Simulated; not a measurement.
# MgSb2O6: the cell at several levels of theory

Cell and atoms of MgSb2O6 in the database structure are relaxed in turn with PBE and r2SCAN.

Program: an electronic-structure code. PAW datasets, plane waves, zero pressure. No spin polarisation and no zero-point or thermal motion.

## (1) The cell

This is the cell as the run starts from it, not yet at rest; its lengths are not the crystal's.

The symmetry is P4_2/mnm (No. 136, tetragonal); a = 4.662 Å, c = 9.264 Å in the conventional setting, 11.19 Å³ an atom. Mg has 6 O at 2.04–2.06 Å; Sb has 6 O at 1.98–2.00 Å; O has 2 Sb at 1.98–1.99 Å and 1 Mg at 2.06 Å; O has 2 Sb at 2.00 Å and 1 Mg at 2.04 Å.

The structure in full:

```cif
data_structure
_symmetry_space_group_name_H-M 'P4_2/mnm'
_symmetry_Int_Tables_number 136
_cell_length_a 4.6624
_cell_length_b 4.6624
_cell_length_c 9.2637
_cell_angle_alpha 90.000
_cell_angle_beta 90.000
_cell_angle_gamma 90.000
_cell_volume 201.37
loop_
_atom_site_label
_atom_site_type_symbol
_atom_site_symmetry_multiplicity
_atom_site_Wyckoff_symbol
_atom_site_fract_x
_atom_site_fract_y
_atom_site_fract_z
_atom_site_occupancy
Mg1 Mg 2 a 0.00000 0.00000 0.00000 1
Sb1 Sb 4 e 0.50000 0.50000 0.83229 1
O1 O 8 j 0.69835 0.69835 0.67189 1
O2 O 4 f 0.30992 0.30992 0.00000 1
```

## (2) Relaxing with PBE

The input, input.yaml:

```yaml
crystal:
  lattice:
    - [4.66240552, 0.0, 0.0]
    - [0.0, 4.66240552, 0.0]
    - [0.0, 0.0, 9.26369198]
  atoms:
    - { symbol: Mg, position: [0.0, 0.0, 0.0] }
    - { symbol: Mg, position: [0.5, 0.5, 0.5] }
    - { symbol: Sb, position: [0.5, 0.5, 0.83229364] }
    - { symbol: Sb, position: [0.0, 0.0, 0.33229364] }
    - { symbol: Sb, position: [0.5, 0.5, 0.16770636] }
    - { symbol: Sb, position: [0.0, 0.0, 0.66770636] }
    - { symbol: O, position: [0.69835289, 0.69835289, 0.67189016] }
    - { symbol: O, position: [0.30164711, 0.30164711, 0.67189016] }
    - { symbol: O, position: [0.69835289, 0.69835289, 0.32810984] }
    - { symbol: O, position: [0.19835289, 0.80164711, 0.17189016] }
    - { symbol: O, position: [0.80164711, 0.19835289, 0.17189016] }
    - { symbol: O, position: [0.80164711, 0.19835289, 0.82810984] }
    - { symbol: O, position: [0.30992276, 0.30992276, 0.0] }
    - { symbol: O, position: [0.19007724, 0.80992276, 0.5] }
    - { symbol: O, position: [0.80992276, 0.19007724, 0.5] }
    - { symbol: O, position: [0.69007724, 0.69007724, 0.0] }
    - { symbol: O, position: [0.30164711, 0.30164711, 0.32810984] }
    - { symbol: O, position: [0.19835289, 0.80164711, 0.82810984] }
kpoints:
  mp_grid: { grid: [6, 6, 4] }
hamiltonian:
  xc: pbe
scf:
  occupations: { method: fermi_dirac, width: 0.02 }
relax:
  f_tol: 0.005
  cell: {}
```

The program printed:

```text
Engine: dft, x86_64-unknown-linux-gnu
Pseudopotentials: kind: paw
Pseudopotential: Mg, paw, valence charge 10, recommended cutoff 420 eV (normal), Mg.paw
Pseudopotential: Sb, paw, valence charge 15, recommended cutoff 420 eV (normal), Sb.paw
Pseudopotential: O, paw, valence charge 6, recommended cutoff 420 eV (normal), O.paw
Functional definition: PBE
  parameter kappa = 0.804
  parameter beta = 0.06672455060314922
  exchange = pbe_x(kappa = kappa, mu = beta*pi^2/3)
  correlation = pbe_c(beta = beta)
Crystal: 18 atoms, lattice volume = 201.374 Å³
Basis set: ecut = 420 eV, 3903 PW (Γ), exchange–correlation on 64×64×128 points (8 copies of the dense FFT grid, shifted against one another)
Bands: 94, of which v1, the nominal top of the filled ones, is band 76 counted from 1 (75 counted from 0)
Symmetry: 16 space group operations
Space group: P42/mnm (ITA 136), of the structure as read, at distance tolerance 5.9e-5 Å
k-points: 30 of 144
Non-local potential: Mg, projectors of the file, l = 0: 3, l = 1: 2, l = 2: 1
Non-local potential: Sb, projectors of the file, l = 0: 2, l = 1: 2, l = 2: 2, l = 3: 2
Non-local potential: O, projectors of the file, l = 0: 2, l = 1: 2, l = 2: 1
PAW form: soft (Blöchl's): semilocal exchange-correlation on the pseudo side does not see the compensation charge
PAW one-centre angular grid: Mg, 110 points (default); XC on 64 Gauss nodes
PAW one-centre angular grid: Sb, 590 points (default); XC on 64 Gauss nodes
PAW one-centre angular grid: O, 110 points (default); XC on 64 Gauss nodes
Initial density: superposition of atomic densities (neutral atoms: chi_scale 0, normalization atom), corrected by the library's trained network
Initial wavefunctions: pseudopotential atomic-orbital guess
Functional: x = pbe(κ = 0.804, μ = 0.2195149727645171), c = pbe(β = 0.06672455060314922)
SCF iter   1: F=—  HF=-36595.582032 eV  |F-HF|=—  |Δ(HF+E_count)|=         —  Δρ=2.27e-3  dr2=9.18e-3  ethr=1.77e-3  ⟨swp⟩=5.8  Hψ=11759  notcnv=0  defer=102
preconditioner: auto → Resta (q_TF=auto, 2.603 Å⁻¹)  ε∞=3.0  [insulator: Δε(μ)=1.509 eV  Ē_g=21.630 eV  σ=0.020 eV  W_gap=1.00  n_scr=54 (ndim 8)  ℏωp=30.5 eV  f_vac=0.025  D(μ)=0.00/eV (n_scr^D=0)  ε∞_Penn≈3.0]
SCF iter   2: F=—  HF=-36595.584861 eV  |F-HF|=—  |Δ(HF+E_count)|=   2.83e-3  Δρ=1.18e-3  dr2=1.16e-3  ethr=6.04e-6  ⟨swp⟩=2.1  Hψ=5649  notcnv=0  defer=358
SCF iter   3: F=—  HF=-36595.585838 eV  |F-HF|=—  |Δ(HF+E_count)|=   9.77e-4  Δρ=5.28e-4  dr2=3.14e-4  ethr=7.63e-7  ⟨swp⟩=2.0  Hψ=3832  notcnv=0  defer=358
SCF iter   4: F=—  HF=-36595.586433 eV  |F-HF|=—  |Δ(HF+E_count)|=   5.95e-4  Δρ=2.51e-4  dr2=6.78e-5  ethr=2.07e-7  ⟨swp⟩=2.9  Hψ=4816  notcnv=0  defer=358
SCF iter   5: F=—  HF=-36595.586380 eV  |F-HF|=—  |Δ(HF+E_count)|=   5.29e-5  Δρ=5.28e-5  dr2=3.98e-6  ethr=4.46e-8  ⟨swp⟩=2.9  Hψ=5307  notcnv=0  defer=358
SCF iter   6: F=—  HF=-36595.586382 eV  |F-HF|=—  |Δ(HF+E_count)|=   2.53e-6  Δρ=1.47e-5  dr2=2.90e-7  ethr=2.62e-9  ⟨swp⟩=2.0  Hψ=4737  notcnv=0  defer=358
SCF iter   7: F=-36595.586382 eV  HF=-36595.586382 eV  |F-HF|=1.83e-9  |Δ(HF+E_count)|=   1.12e-7  Δρ=2.80e-6  dr2=1.19e-8  ethr=6.58e-11  ⟨swp⟩=4.4  Hψ=9547  notcnv=0
SCF 1 converged in 7 iterations: F = -36595.586382 eV  dr2 = 1.19e-8
relax step   1: F+E_penalty+E_count = -36595.58638231 eV  Δ(F+E_penalty+E_count) = +0.000e0 eV  max|allowed force component| = 2.743e-1 eV/Å  Δτ_max = 0.0000 Å  P = +8.539 GPa  Ω = 201.374 Å³  (7 SCF iters, dr2 threshold 1.00e-7 eV, accepted)
[... from here on, the SCF cycles and remarks between the steps are left out ...]
relax step   2: F+E_penalty+E_count = -36595.76935477 eV  Δ(F+E_penalty+E_count) = -1.830e-1 eV  max|allowed force component| = 5.657e-2 eV/Å  Δτ_max = 0.0083 Å  P = +1.661 GPa  Ω = 207.748 Å³  energy of the carried Pulay correction = -2.842e-2 eV  (6 SCF iters, dr2 threshold 1.80e-6 eV, accepted)
relax step   3: F+E_penalty+E_count = -36595.77179749 eV  Δ(F+E_penalty+E_count) = -2.443e-3 eV  max|allowed force component| = 5.990e-2 eV/Å  Δτ_max = 0.0072 Å  P = +0.120 GPa  Ω = 209.573 Å³  energy of the carried Pulay correction = -3.640e-2 eV  (6 SCF iters, dr2 threshold 1.80e-6 eV, accepted)
relax step   4: F+E_penalty+E_count = -36595.77122792 eV  Δ(F+E_penalty+E_count) = +5.696e-4 eV  max|allowed force component| = 2.934e-2 eV/Å  Δτ_max = 0.0020 Å  P = -0.129 GPa  Ω = 209.913 Å³  energy of the carried Pulay correction = -3.787e-2 eV  (5 SCF iters, dr2 threshold 2.99e-7 eV, accepted)
relax step   5: F+E_penalty+E_count = -36595.77193477 eV  Δ(F+E_penalty+E_count) = -7.068e-4 eV  max|allowed force component| = 4.738e-3 eV/Å  Δτ_max = 0.0014 Å  P = +0.006 GPa  Ω = 209.799 Å³  energy of the carried Pulay correction = -3.738e-2 eV  (5 SCF iters, dr2 threshold 6.51e-8 eV, accepted)
relax step   6: F+E_penalty+E_count = -36595.81823133 eV  Δ(F+E_penalty+E_count) = -4.630e-2 eV  max|allowed force component| = 5.289e-3 eV/Å  Δτ_max = 0.0000 Å  P = +0.366 GPa  Ω = 209.799 Å³  stress off target by 3.97e-1 GPa  SCF on the basis re-selected at this cell (its energy is not comparable with the rows above)  (7 SCF iters)
relax step   7: F+E_penalty+E_count = -36595.81675096 eV  Δ(F+E_penalty+E_count) = +1.480e-3 eV  max|allowed force component| = 2.783e-3 eV/Å  Δτ_max = 0.0007 Å  P = +0.018 GPa  Ω = 210.258 Å³  energy of the carried Pulay correction = -2.065e-3 eV  (5 SCF iters, dr2 threshold 3.95e-7 eV, accepted)
relax step   8: F+E_penalty+E_count = -36595.81928164 eV  Δ(F+E_penalty+E_count) = -2.531e-3 eV  max|allowed force component| = 2.794e-3 eV/Å  Δτ_max = 0.0000 Å  P = +0.026 GPa  Ω = 210.258 Å³  stress off target by 3.85e-2 GPa  SCF on the basis re-selected at this cell (its energy is not comparable with the rows above)  (6 SCF iters)
basis re-selected at this cell: Δ(F+E_penalty+E_count) = -2.531e-3 eV, ΔP = +0.008 GPa vs the last step (what re-selecting the basis moved, of the pressure what is left beyond the Pulay correction that the steps carried, after the strain that the cell walked since its last selection, with what the two solves' SCF thresholds leave and, on support functions, any second-order correction that the steps lacked; it is no measure of the basis error at this ecutwfc). This SCF's stress stands 3.85e-2 GPa from its target on what of the cell is left free (relax.cell.stress_tol is 5.00e-2 GPa) and its largest allowed force component is 2.79e-3 eV/Å (relax.f_tol is 5.00e-3 eV/Å): within both
SCF converged after 6 iterations
Free energy (F): -36595.819282 eV
Harris-Foulkes:  -36595.819282 eV  (|F-HF|=2.18e-11)
Internal energy: -36595.819282 eV  (E = F + TS)
E sigma→0 (E₀):  -36595.819282 eV
Fermi energy:    8.960873 eV
--- Per-component energies (eV) ---
  E_band       = -1290.615589
  E_kinetic    = 3099.432587
  E_local      = -12884.355400  (includes V_loc(G=0)·N_el)
  E_nonlocal   = 2250.532424
  E_hartree    = 5179.582295
  E_xc         = -1496.875460
  E_vxc        = -1591.064769  (∫ρ·V_xc dr)
  E_paw        = -20821.076646  (= ΣΔE_a)
  E_vpaw       = -2524.354772  (= ΣTr[D̂ρ^β])
  E_aug_tail   = 0.029570  (compensation charges beyond the density's cutoff)
  E_ewald      = -11923.088653
  E_smearing   = -0.000000  (= −TS)
  E_closure    = -0.000000  (closes the sum)
  Σ components = -36595.819282   (vs F -36595.819282, Δ=0.00e0)
--- Forces (eV/Å), atoms counted from 1 ---
  atom   1  Mg    -0.00000000     0.00000000     0.00000000
  atom   2  Mg    -0.00000000     0.00000000     0.00000000
  atom   3  Sb     0.00000000     0.00000000    -0.00279415
  atom   4  Sb     0.00000000     0.00000000    -0.00279415
  atom   5  Sb     0.00000000     0.00000000     0.00279415
  atom   6  Sb     0.00000000     0.00000000     0.00279415
  atom   7  O     -0.00203786    -0.00203786    -0.00034683
  atom   8  O      0.00203786     0.00203786    -0.00034683
  atom   9  O     -0.00203786    -0.00203786     0.00034683
  atom  10  O     -0.00203786     0.00203786    -0.00034683
  atom  11  O      0.00203786    -0.00203786    -0.00034683
  atom  12  O      0.00203786    -0.00203786     0.00034683
  atom  13  O      0.00009286     0.00009286     0.00000000
  atom  14  O     -0.00009286     0.00009286     0.00000000
  atom  15  O      0.00009286    -0.00009286     0.00000000
  atom  16  O     -0.00009286    -0.00009286     0.00000000
  atom  17  O      0.00203786     0.00203786     0.00034683
  atom  18  O     -0.00203786     0.00203786     0.00034683
  max |Σ_I F_I| component: 8.67e-19 eV/Å
--- Stress (GPa, compression-positive) ---
        0.038537       0.000000       0.000000
        0.000000       0.038537       0.000000
        0.000000       0.000000       0.000876
  P = ⅓ Tr σ = 0.0260 GPa (0.260 kbar)
--- Band table (eV; the first three rows and the last of 30) ---
  k-point 0: bands = ["-64.1472", "-64.1472", "-30.9238", "-30.9237", "-30.9087", "-30.9087", "-30.8930", "-30.8930", "-20.5494", "-20.5218", "-20.5218", "-20.4963", "-20.4684", "-20.4318", "-20.4318", "-20.3983", "-20.3665", "-20.3434", "-20.3090", "-20.3053", "-20.3014", "-20.3013", "-20.3013", "-20.2938", "-20.2927", "-20.2891", "-20.2772", "-20.2772", "-11.1234", "-10.4314", "-10.0995", "-8.9872", "-8.8738", "-8.8738", "-8.5922", "-8.5922", "-8.2197", "-8.0859", "-8.0859", "-8.0820", "-1.9550", "-1.0941", "1.5301", "1.8937", "3.4794", "3.4794", "3.5533", "3.5533", "3.6840", "3.7886", "3.8102", "4.3110", "4.6093", "4.6093", "4.9708", "5.3081", "5.3910", "5.3910", "5.6051", "5.6296", "5.8455", "5.9903", "6.0999", "6.0999", "6.6381", "6.7196", "6.7196", "7.2612", "7.2612", "7.3258", "7.3258", "7.4277", "7.7066", "7.7177", "7.7177", "8.4278", "9.4914", "11.6029", "12.7920", "14.2003", "14.5011", "14.5011", "16.2097", "16.7366", "16.7366", "17.2646", "17.2988", "17.9582", "18.1734", "18.1734", "18.5539", "18.5539", "18.8349", "18.9678"]
[... 3 lines left out ...]
--- Relaxed structure (6 steps of the walk, 6 accepted, 2 SCFs on fresh bases) ---
  F+E_penalty+E_count = -36595.81928164 eV   max|allowed force component| = 2.794e-3 eV/Å   (the final SCF, on the basis selected at the relaxed cell)
  cell:  # Å, volume = 210.2582 Å³
    - [4.732619832125133, 5.45762893591685e-34, 0.0]
    - [6.989594953016316e-34, 4.732619832125133, 0.0]
    - [0.0, 0.0, 9.387495891912685]
  atoms:
    - { symbol: Mg, position: [2.680685250775157e-20, -2.4223059494956442e-20, 1.820588072656566e-20] }
    - { symbol: Mg, position: [0.5, 0.5, 0.5] }
    - { symbol: Sb, position: [0.5, 0.5, 0.8322699587321674] }
    - { symbol: Sb, position: [2.6806852507751482e-20, -2.4223059494956427e-20, 0.33226995873216747] }
    - { symbol: Sb, position: [0.5, 0.5, 0.1677300412678325] }
    - { symbol: Sb, position: [2.680685250775165e-20, -2.4223059494956427e-20, 0.6677300412678326] }
    - { symbol: O, position: [0.6974828682815853, 0.6974828682815853, 0.671341773375355] }
    - { symbol: O, position: [0.3025171317184146, 0.3025171317184146, 0.671341773375355] }
    - { symbol: O, position: [0.6974828682815853, 0.6974828682815853, 0.3286582266246448] }
    - { symbol: O, position: [0.1974828682815854, 0.8025171317184147, 0.1713417733753551] }
    - { symbol: O, position: [0.8025171317184147, 0.1974828682815854, 0.1713417733753551] }
    - { symbol: O, position: [0.8025171317184147, 0.1974828682815854, 0.8286582266246448] }
    - { symbol: O, position: [0.3101795261029254, 0.3101795261029254, 1.820588072656566e-20] }
    - { symbol: O, position: [0.18982047389707465, 0.8101795261029252, 0.5] }
    - { symbol: O, position: [0.8101795261029252, 0.18982047389707465, 0.5] }
    - { symbol: O, position: [0.6898204738970747, 0.6898204738970747, 1.820588072656566e-20] }
    - { symbol: O, position: [0.3025171317184146, 0.3025171317184146, 0.3286582266246448] }
    - { symbol: O, position: [0.1974828682815854, 0.8025171317184147, 0.8286582266246448] }
```

It took 50 s on 1 × NVIDIA H100 80GB HBM3 with 4 threads of AMD EPYC 7R13 (Zen 3), shared host; peak host memory 1.1 GiB.

Step by step:

| step | energy change (meV/atom) | largest force (eV/Å) | pressure (GPa) | volume (Å³/atom) |
| --- | --- | --- | --- | --- |
| 1 | 0.0 | 0.2743 | 8.54 | 11.187 |
| 2 | -10.2 | 0.0566 | 1.66 | 11.542 |
| 3 | -10.3 | 0.0599 | 0.12 | 11.643 |
| 4 | -10.3 | 0.0293 | -0.13 | 11.662 |
| 5 | -10.3 | 0.0047 | 0.01 | 11.655 |
| 6 | -12.9 | 0.0053 | 0.37 | 11.655 |
| 7 | -12.8 | 0.0028 | 0.02 | 11.681 |
| 8 | -12.9 | 0.0028 | 0.03 | 11.681 |

Steps 6, 8 solve the same cell on a plane-wave basis chosen anew, so the energy can jump there without a move.

The table lists every geometry solved, with passes on a fresh basis, whose energies don't compare exactly with the rows above.

|  | before | after | change |
| --- | --- | --- | --- |
| a (Å) | 4.662 | 4.733 | +1.51 % |
| c (Å) | 9.264 | 9.387 | +1.34 % |
| volume (Å³/atom) | 11.187 | 11.681 | +4.41 % |
| shortest distance (Å) | 1.980 | 2.007 | +1.40 % |
| space group | P4_2/mnm | P4_2/mnm | same |

(Part 1 of 2 ends here.)
